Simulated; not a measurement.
# GePH₂+ (triplet): correlated methods under varied settings

Aim: run GePH₂+ (triplet) at one geometry under a spread of methods and options, and see what each costs and gives.

Program: an electronic-structure code, Gaussian basis. Level of theory: the settings change from run to run. These are calculated values, not measurements.

19 further runs of the same task are left out: 8 that didn't finish, 11 set aside as unsound or not needed.

### 1 What is computed

The geometry is a PBE0/def2-TZVP stationary point (not a proven minimum) of the parent state, kept for this charge and spin. No spin-orbit coupling is included. The filled d shell of Ge may be among the frozen orbitals whatever the setting's name suggests; the logs give the count.

4 atoms, charge 1, spin multiplicity 3.

Atoms are counted from 1 here; the program's logs count them from 0.

Bond lengths: Ge1–P2 2.136 Å, Ge1–H3 1.563 Å, P2–H4 1.422 Å. Angles: P2–Ge1–H3 116.8°, Ge1–P2–H4 95.7°.

### 2 MP2 on ROHF/def2-SVP

in.yaml

```yaml
crystal:
  periodic: [false, false, false]
  atoms:
    - {symbol: Ge, position_ang: [0.000000, -0.056222, 0.638924]}
    - {symbol: P, position_ang: [0.000000, 0.131641, -1.488929]}
    - {symbol: H, position_ang: [0.000000, 1.272055, 1.463066]}
    - {symbol: H, position_ang: [0.000000, -1.265559, -1.754446]}
basis:
  gaussian: {orbitals: def2-SVP}
total_charge: 1
magnetization: {spin_polarized: false, initial_magnetization: 2}
correlation: {method: mp2, electrons: valence}
scf: {lower_state_search: off}
```

On the command line:

```sh
$ dft run in.yaml --threads 1 --pin off --events-out ev --progress --plain --max-ram 2393MiB
```

Log:

```text
Functional definition: HF
  name "HF"
  cite "Fock, Z. Phys. 61, 126 (1930) doi:10.1007/BF01340294"
  parent pbe
  exchange = exact_x
  correlation = 0
these checks for a lower state are left out or cut short: stability, starts, cluster_reference, orbital_swaps, neighbouring_geometries, increment
578 factors; integrals over basis functions are off by at most 1.3e-3 eV
mean field evaluation 1: about -65757.2173 eV, gradient 9.8e0 eV
mean field evaluation 2: about -65757.2193 eV, gradient 9.8e0 eV
mean field evaluation 4: about -65757.8469 eV, gradient 2.5e0 eV
mean field evaluation 8: about -65757.8971 eV, gradient 9.2e-2 eV
mean field -65757.89747135 eV, -2416.5581597685 hartree, gradient 2.2e-6 eV, S^2 2.000000; 0 other end points of the search recorded, 0 dependent functions left out
14 core orbitals not correlated: weight in the atoms' cores, before any rotation towards them, 1.000 or more for the frozen orbitals, at most 0.000 for the correlated occupied ones
reference -65757.89747135 eV, -2416.5581597685 hartree; 11, 9 occupied and 35, 37 virtual orbitals, 578 factors
second order -7.90717282 eV of doubles, -0.07926160 eV of singles
Total energy: -65765.88390577 eV, -2416.8516558197 hartree
Checks for a lower state left out: stability, starts, cluster_reference, orbital_swaps, neighbouring_geometries, increment
```

It took 0.33 s on 1 thread of Intel Xeon 6975P-C, shared host.

### 3 CCSD on ROHF/cc-pVDZ

in.yaml, as its differences from that of step 2:

```diff
@@ -8,6 +8,5 @@
 basis:
-  gaussian: {orbitals: def2-SVP}
+  gaussian: {orbitals: cc-pVDZ, point_charges: [{charge: -1.00, position_ang: [4.389, -0.543, -0.616]}]}
 total_charge: 1
 magnetization: {spin_polarized: false, initial_magnetization: 2}
-correlation: {method: mp2, electrons: valence}
-scf: {lower_state_search: off}
+correlation: {method: ccsd, electrons: outside_noble_gas}
```

The command is unchanged.

Log (excerpt; [...] marks lines left out):

```text
Functional definition: HF
  name "HF"
  cite "Fock, Z. Phys. 61, 126 (1930) doi:10.1007/BF01340294"
  parent pbe
[...]
609 factors; integrals over basis functions are off by at most 1.2e-3 eV
[...]
mean field -65770.47553822 eV, -2417.0203952002 hartree, gradient 1.9e-6 eV, S^2 2.000000; 2 other end points of the search recorded, 0 dependent functions left out
[...]
determinant -65770.47553822 eV, -2417.0203952002 hartree, with singles and doubles -65775.79157548 eV, -2417.2157559662 hartree
determinant -65767.88778164 eV, -2416.9252969000 hartree, with singles and doubles -65773.49148576 eV, -2417.1312292279 hartree
19 core orbitals not correlated: weight in the atoms' cores, before any rotation towards them, 0.999 or more for the frozen orbitals, at most 0.000 for the correlated occupied ones
reference -65770.47553822 eV, -2417.0203952002 hartree; 6, 4 occupied and 30, 32 virtual orbitals, 609 factors
second order -4.27263709 eV of doubles, -0.07684082 eV of singles
cycle   1  -5.31616870 eV  change   -1.3e-4 eV  update   1.4e-3
[...]
cycle   9  -5.31674830 eV  change   -6.0e-6 eV  update   6.6e-6
Total energy: -65775.79228652 eV, -2417.2157820965 hartree
```

Run time: 2 s. Hardware: 1 thread of Intel Xeon 6975P-C, shared host.

From the report: correlation -5.3167 eV; T1 0.031; largest double amplitude 0.07.

### 4 MRCISD+Q(relaxed)(2,6)/6-31G

in.yaml, as its differences from that of step 3:

```diff
@@ -8,5 +8,6 @@
 basis:
-  gaussian: {orbitals: cc-pVDZ, point_charges: [{charge: -1.00, position_ang: [4.389, -0.543, -0.616]}]}
+  gaussian: {orbitals: 6-31G}
 total_charge: 1
 magnetization: {spin_polarized: false, initial_magnetization: 2}
-correlation: {method: ccsd, electrons: outside_noble_gas}
+correlation: {method: fic_mrcisd_q_relaxed, electrons: outside_noble_gas, active_space: {window: {electrons: 2, orbitals: 6}}}
+scf: {lower_state_search: light}
```

The command is unchanged.

Log (excerpt; [...] marks lines left out):

```text
Functional definition: HF
  name "HF"
  cite "Fock, Z. Phys. 61, 126 (1930) doi:10.1007/BF01340294"
  parent pbe
[...]
454 factors; integrals over basis functions are off by at most 4.2e-4 eV
[...]
mean field -65756.96332019 eV, -2416.5238303465 hartree, gradient 1.9e-6 eV, S^2 2.000000; 3 other end points of the search recorded, 0 dependent functions left out
reference -65756.96332019 eV, -2416.5238303465 hartree; 25, 23 occupied and 21, 23 virtual orbitals, 454 factors
state -65757.03670955 eV, -2416.5265273557 hartree
contracted CI cycle   1: correlation 0.00000000 eV, 0.0000000000 hartree, residual 1.07e1 eV
contracted CI cycle   2: correlation -2.49080815 eV, -0.0915355113 hartree, residual 2.47e0 eV
contracted CI cycle   3: correlation -2.66016451 eV, -0.0977592428 hartree, residual 9.13e-1 eV
contracted CI cycle   4: correlation -2.68392390 eV, -0.0986323841 hartree, residual 3.28e-1 eV
contracted CI cycle   5: correlation -2.68746487 eV, -0.0987625124 hartree, residual 1.38e-1 eV
contracted CI cycle   6: correlation -2.68807418 eV, -0.0987849040 hartree, residual 5.72e-2 eV
contracted CI cycle   7: correlation -2.68817126 eV, -0.0987884717 hartree, residual 2.24e-2 eV
contracted CI cycle   8: correlation -2.68818606 eV, -0.0987890157 hartree, residual 8.41e-3 eV
contracted CI cycle   9: correlation -2.68818801 eV, -0.0987890872 hartree, residual 3.18e-3 eV
contracted CI cycle  10: correlation -2.68818829 eV, -0.0987890976 hartree, residual 1.22e-3 eV
contracted CI cycle  11: correlation -2.68818833 eV, -0.0987890991 hartree, residual 4.49e-4 eV
state -65757.03670955 eV, -2416.5265273557 hartree; corrected -65759.96310953 eV, -2416.6340705712 hartree
Total energy: -65759.96310953 eV, -2416.6340705712 hartree
```

Wall time 2.7 s (1 thread of Intel Xeon 6975P-C, shared host).

From the report: 18 determinants; active occupations 0.99, 0.99, 0.01, 0.01, 0.00, 0.00.

### 5 CASSCF(18,10)/STO-3G

in.yaml

```yaml
crystal:
  periodic: [false, false, false]
  atoms:
    - {symbol: Ge, position_ang: [0.000000, -0.056222, 0.638924]}
    - {symbol: P, position_ang: [0.000000, 0.131641, -1.488929]}
    - {symbol: H, position_ang: [0.000000, 1.272055, 1.463066]}
    - {symbol: H, position_ang: [0.000000, -1.265559, -1.754446]}
basis:
  gaussian: {orbitals: STO-3G}
total_charge: 1
magnetization: {spin_polarized: false, initial_magnetization: 2}
correlation: {active_space: {window: {electrons: 18, orbitals: 10}}}
```

Same command.

Log:

```text
Functional definition: HF
  name "HF"
  cite "Fock, Z. Phys. 61, 126 (1930) doi:10.1007/BF01340294"
  parent pbe
  exchange = exact_x
  correlation = 0
297 factors; integrals over basis functions are off by at most 1.6e-5 eV
mean field evaluation 1: about -65023.1606 eV, gradient 6.5e0 eV
mean field evaluation 2: about -65023.1710 eV, gradient 6.5e0 eV
mean field evaluation 4: about -65023.5733 eV, gradient 1.6e0 eV
mean field evaluation 8: about -65023.5955 eV, gradient 2.9e-3 eV
mean field evaluation 16: about -65023.5885 eV, gradient 4.7e-1 eV
mean field -65023.59553303 eV, -2389.5730612629 hartree, gradient 2.7e-6 eV, S^2 2.000000; 2 other end points of the search recorded, 0 dependent functions left out
reference -65023.59553303 eV, -2389.5730612629 hartree; 25, 23 occupied and 4, 6 virtual orbitals, 297 factors
state -65023.59721302 eV, -2389.5731230013 hartree
Total energy: -65023.59721302 eV, -2389.5731230013 hartree
```

It took 2.9 s on 1 thread of Intel Xeon 6975P-C, shared host.

From the report: 100 determinants; active occupations 2.00, 2.00, 2.00, 2.00, 2.00, 2.00, 2.00, 2.00, 1.00, 1.00.

### 6 CCSD on ROHF/cc-pVDZ

in.yaml, as its differences from that of step 5:

```diff
@@ -8,5 +8,6 @@
 basis:
-  gaussian: {orbitals: STO-3G}
+  gaussian: {orbitals: cc-pVDZ}
 total_charge: 1
 magnetization: {spin_polarized: false, initial_magnetization: 2}
-correlation: {active_space: {window: {electrons: 18, orbitals: 10}}}
+correlation: {method: ccsd, electrons: outside_noble_gas}
+scf: {lower_state_search: off}
```

Same command.

Log (excerpt; [...] marks lines left out):

```text
Functional definition: HF
  name "HF"
  cite "Fock, Z. Phys. 61, 126 (1930) doi:10.1007/BF01340294"
  parent pbe
[...]
609 factors; integrals over basis functions are off by at most 1.2e-3 eV
[...]
mean field -65767.21361692 eV, -2416.9005218034 hartree, gradient 1.7e-6 eV, S^2 2.000000; 0 other end points of the search recorded, 0 dependent functions left out
19 core orbitals not correlated: weight in the atoms' cores, before any rotation towards them, 0.999 or more for the frozen orbitals, at most 0.000 for the correlated occupied ones
reference -65767.21361692 eV, -2416.9005218034 hartree; 6, 4 occupied and 30, 32 virtual orbitals, 609 factors
second order -4.28265960 eV of doubles, -0.07604999 eV of singles
cycle   1  -5.02032792 eV  change   -6.6e-1 eV  update   7.5e-2
[...]
cycle  12  -5.32719939 eV  change    1.1e-6 eV  update   5.3e-6
Total energy: -65772.54081631 eV, -2417.0962927699 hartree
Checks for a lower state left out: stability, starts, cluster_reference, orbital_swaps, neighbouring_geometries, increment
```

Run time: 0.75 s. Hardware: 1 thread of Intel Xeon 6975P-C, shared host.

From the report: correlation -5.3272 eV; T1 0.030; largest double amplitude 0.07.

### 7 CCSD(T) on ROHF/cc-pVDZ

in.yaml, as its differences from that of step 6:

```diff
@@ -8,6 +8,7 @@
 basis:
-  gaussian: {orbitals: cc-pVDZ}
+  gaussian: {orbitals: cc-pVDZ, point_charges: [{charge: -1.00, position_ang: [3.508, -0.024, 0.306]}]}
 total_charge: 1
 magnetization: {spin_polarized: false, initial_magnetization: 2}
-correlation: {method: ccsd, electrons: outside_noble_gas}
-scf: {lower_state_search: off}
+correlation: {method: ccsd_t, electrons: outside_noble_gas}
+scf: {omitted_lower_state_checks: [cluster_reference]}
+output: {forces: true}
```

Same command.

Log (excerpt; [...] marks lines left out):

```text
Functional definition: HF
  name "HF"
  cite "Fock, Z. Phys. 61, 126 (1930) doi:10.1007/BF01340294"
  parent pbe
[...]
609 factors; integrals over basis functions are off by at most 1.2e-3 eV
[...]
mean field -65771.44527156 eV, -2417.0560322429 hartree, gradient 2.4e-6 eV, S^2 2.000000; 1 other end points of the search recorded, 0 dependent functions left out
19 core orbitals not correlated: weight in the atoms' cores, before any rotation towards them, 0.999 or more for the frozen orbitals, at most 0.000 for the correlated occupied ones
reference -65771.44527156 eV, -2417.0560322429 hartree; 6, 4 occupied and 30, 32 virtual orbitals, 609 factors
second order -4.23723983 eV of doubles, -0.08072846 eV of singles
cycle   1  -4.98010290 eV  change   -6.6e-1 eV  update   7.4e-2
[...]
cycle  17  -5.28047136 eV  change    2.0e-7 eV  update   5.0e-7
perturbative correction -0.17493633 eV, -0.0064287915 hartree
[...]
Total energy: -65776.90067925 eV, -2417.2565147779 hartree
Atom 0 at     0.000000    -0.056222     0.638924 Å, force     1.063139    -0.184822     3.216410 eV/Å
Atom 1 at     0.000000     0.131641    -1.488929 Å, force     0.238694     0.486149    -3.037577 eV/Å
Atom 2 at     0.000000     1.272055     1.463066 Å, force    -0.015354    -0.088326    -0.086859 eV/Å
Atom 3 at     0.000000    -1.265559    -1.754446 Å, force     0.009092    -0.204936    -0.060335 eV/Å
Dipole moment:     0.250757    -0.101456     0.012031 e Å
Checks for a lower state left out: cluster_reference
```

Wall time 2.5 s (1 thread of Intel Xeon 6975P-C, shared host).

From the report: correlation -5.4554 eV; T1 0.030; largest double amplitude 0.06.

### 8 HF/STO-3G

in.yaml

```yaml
crystal:
  periodic: [false, false, false]
  atoms:
    - {symbol: Ge, position_ang: [0.000000, -0.056222, 0.638924]}
    - {symbol: P, position_ang: [0.000000, 0.131641, -1.488929]}
    - {symbol: H, position_ang: [0.000000, 1.272055, 1.463066]}
    - {symbol: H, position_ang: [0.000000, -1.265559, -1.754446]}
basis:
  gaussian: {orbitals: STO-3G}
total_charge: 1
magnetization: {spin_polarized: false, initial_magnetization: 2}
hamiltonian: {xc: hf}
output: {orbitals: {seedname: orbitals}}
```

The command is unchanged.

Log:

```text
Functional definition: HF
  name "HF"
  cite "Fock, Z. Phys. 61, 126 (1930) doi:10.1007/BF01340294"
  parent pbe
  exchange = exact_x
  correlation = 0
297 factors; integrals over basis functions are off by at most 1.6e-5 eV
mean field evaluation 1: about -65023.1606 eV, gradient 6.5e0 eV
mean field evaluation 2: about -65023.1710 eV, gradient 6.5e0 eV
mean field evaluation 4: about -65023.5733 eV, gradient 1.6e0 eV
mean field evaluation 8: about -65023.5955 eV, gradient 2.9e-3 eV
mean field evaluation 16: about -65023.3875 eV, gradient 1.4e0 eV
mean field evaluation 32: about -65023.5955 eV, gradient 8.2e-6 eV
mean field -65023.59553303 eV, -2389.5730612629 hartree, gradient 8.2e-6 eV, S^2 2.000000; 0 other end points of the search recorded, 0 dependent functions left out
reference -65023.59553303 eV, -2389.5730612629 hartree; 25, 23 occupied and 4, 6 virtual orbitals, 297 factors
Total energy: -65023.59553303 eV, -2389.5730612629 hartree
```

Wall time 0.15 s (1 thread of Intel Xeon 6975P-C, shared host).

### 9 CCSD(T) on ROHF/STO-3G

in.yaml, as its differences from that of step 8:

```diff
@@ -11,3 +11,2 @@
 magnetization: {spin_polarized: false, initial_magnetization: 2}
-hamiltonian: {xc: hf}
-output: {orbitals: {seedname: orbitals}}
+correlation: {method: ccsd_t, electrons: outside_noble_gas}
```

Same command.

Log (excerpt; [...] marks lines left out):

```text
Functional definition: HF
  name "HF"
  cite "Fock, Z. Phys. 61, 126 (1930) doi:10.1007/BF01340294"
  parent pbe
[...]
297 factors; integrals over basis functions are off by at most 1.6e-5 eV
[...]
mean field -65023.59553303 eV, -2389.5730612629 hartree, gradient 2.7e-6 eV, S^2 2.000000; 4 other end points of the search recorded, 0 dependent functions left out
[...]
determinant -65023.59553303 eV, -2389.5730612629 hartree, with singles and doubles -65025.80107743 eV, -2389.6541135247 hartree
determinant -65021.26125352 eV, -2389.4872780730 hartree, with singles and doubles -65024.14928177 eV, -2389.5934111537 hartree
determinant -65021.24645709 eV, -2389.4867343141 hartree, with singles and doubles -65023.87171131 eV, -2389.5832106272 hartree
19 core orbitals not correlated, not the lowest: weight in the atoms' cores, before any rotation towards them, 0.874 or more for the frozen orbitals, at most 0.132 for the correlated occupied ones
reference -65023.59553303 eV, -2389.5730612629 hartree; 6, 4 occupied and 4, 6 virtual orbitals, 297 factors
second order -1.44850143 eV of doubles, -0.02445140 eV of singles
cycle   1  -2.20530296 eV  change    2.4e-4 eV  update   6.6e-4
[...]
cycle   7  -2.20516636 eV  change    6.3e-7 eV  update   5.2e-6
perturbative correction -0.05204224 eV, -0.0019125169 hartree
Total energy: -65025.85274163 eV, -2389.6560121487 hartree
```

It took 0.54 s on 1 thread of Intel Xeon 6975P-C, shared host.

From the report: correlation -2.2572 eV; T1 0.034; largest double amplitude 0.11.

### 10 CASSCF(2,3)/cc-pVDZ

in.yaml, as its differences from that of step 9:

```diff
@@ -8,5 +8,5 @@
 basis:
-  gaussian: {orbitals: STO-3G}
+  gaussian: {orbitals: cc-pVDZ}
 total_charge: 1
 magnetization: {spin_polarized: false, initial_magnetization: 2}
-correlation: {method: ccsd_t, electrons: outside_noble_gas}
+correlation: {active_space: {window: {electrons: 2, orbitals: 3}}}
```

Same command.

Log:

```text
Functional definition: HF
  name "HF"
  cite "Fock, Z. Phys. 61, 126 (1930) doi:10.1007/BF01340294"
  parent pbe
  exchange = exact_x
  correlation = 0
609 factors; integrals over basis functions are off by at most 1.2e-3 eV
mean field evaluation 1: about -65766.5018 eV, gradient 9.9e0 eV
mean field evaluation 2: about -65766.5056 eV, gradient 9.9e0 eV
mean field evaluation 4: about -65767.1610 eV, gradient 2.3e0 eV
mean field evaluation 8: about -65767.2136 eV, gradient 9.1e-3 eV
mean field evaluation 16: about -65767.2041 eV, gradient 7.9e-1 eV
mean field -65767.21361692 eV, -2416.9005218034 hartree, gradient 1.7e-6 eV, S^2 2.000000; 2 other end points of the search recorded, 0 dependent functions left out
reference -65767.21361692 eV, -2416.9005218034 hartree; 25, 23 occupied and 30, 32 virtual orbitals, 609 factors
state -65767.21361692 eV, -2416.9005218034 hartree
Total energy: -65767.21361692 eV, -2416.9005218034 hartree
```

Run time: 1.2 s. Hardware: 1 thread of Intel Xeon 6975P-C, shared host.

From the report: 9 determinants; active occupations 1.00, 1.00, 0.00. With so small a space the active step adds no correlation: the energy is the mean field's.

### 11 All runs side by side

Where basis and cores are those of an earlier UCCSDT(Q)/cc-pVDZ run (-65772.7783 eV), and the state is the same kind, the miss against it is given.

```
                                          level         correlated  functions  energy (eV)  from UCCSDT(Q) (meV)    time
                           MP2 on ROHF/def2-SVP            valence         60  -65765.8839                        0.33 s
   CCSD on ROHF/cc-pVDZ (beside a point charge)  outside noble gas         55  -65775.7923                           2 s
                   MRCISD+Q(relaxed)(2,6)/6-31G  outside noble gas         46  -65759.9631                         2.7 s
                           CASSCF(18,10)/STO-3G                            29  -65023.5972                         2.9 s
                           CCSD on ROHF/cc-pVDZ  outside noble gas         55  -65772.5408                 237.5  0.75 s
CCSD(T) on ROHF/cc-pVDZ (beside a point charge)  outside noble gas         55  -65776.9007                         2.5 s
                                      HF/STO-3G                            29  -65023.5955                        0.15 s
                         CCSD(T) on ROHF/STO-3G  outside noble gas         29  -65025.8527                        0.54 s
                            CASSCF(2,3)/cc-pVDZ                            55  -65767.2136                5564.7   1.2 s
```

### 12 Summary of results

| quantity | value |
| --- | --- |
| runs | 9 |
| quickest | HF/STO-3G, 0.15 s |
| slowest | CASSCF(18,10)/STO-3G, 2.9 s |

**Reading.** Total energies in different bases, with other cores or another treatment of relativity can't be set against each other. CASSCF(18,10)/STO-3G took 19 times as long as HF/STO-3G; the jobs differ in more than the method. Hartree-Fock, CASSCF and CASCI lack dynamic correlation by design.
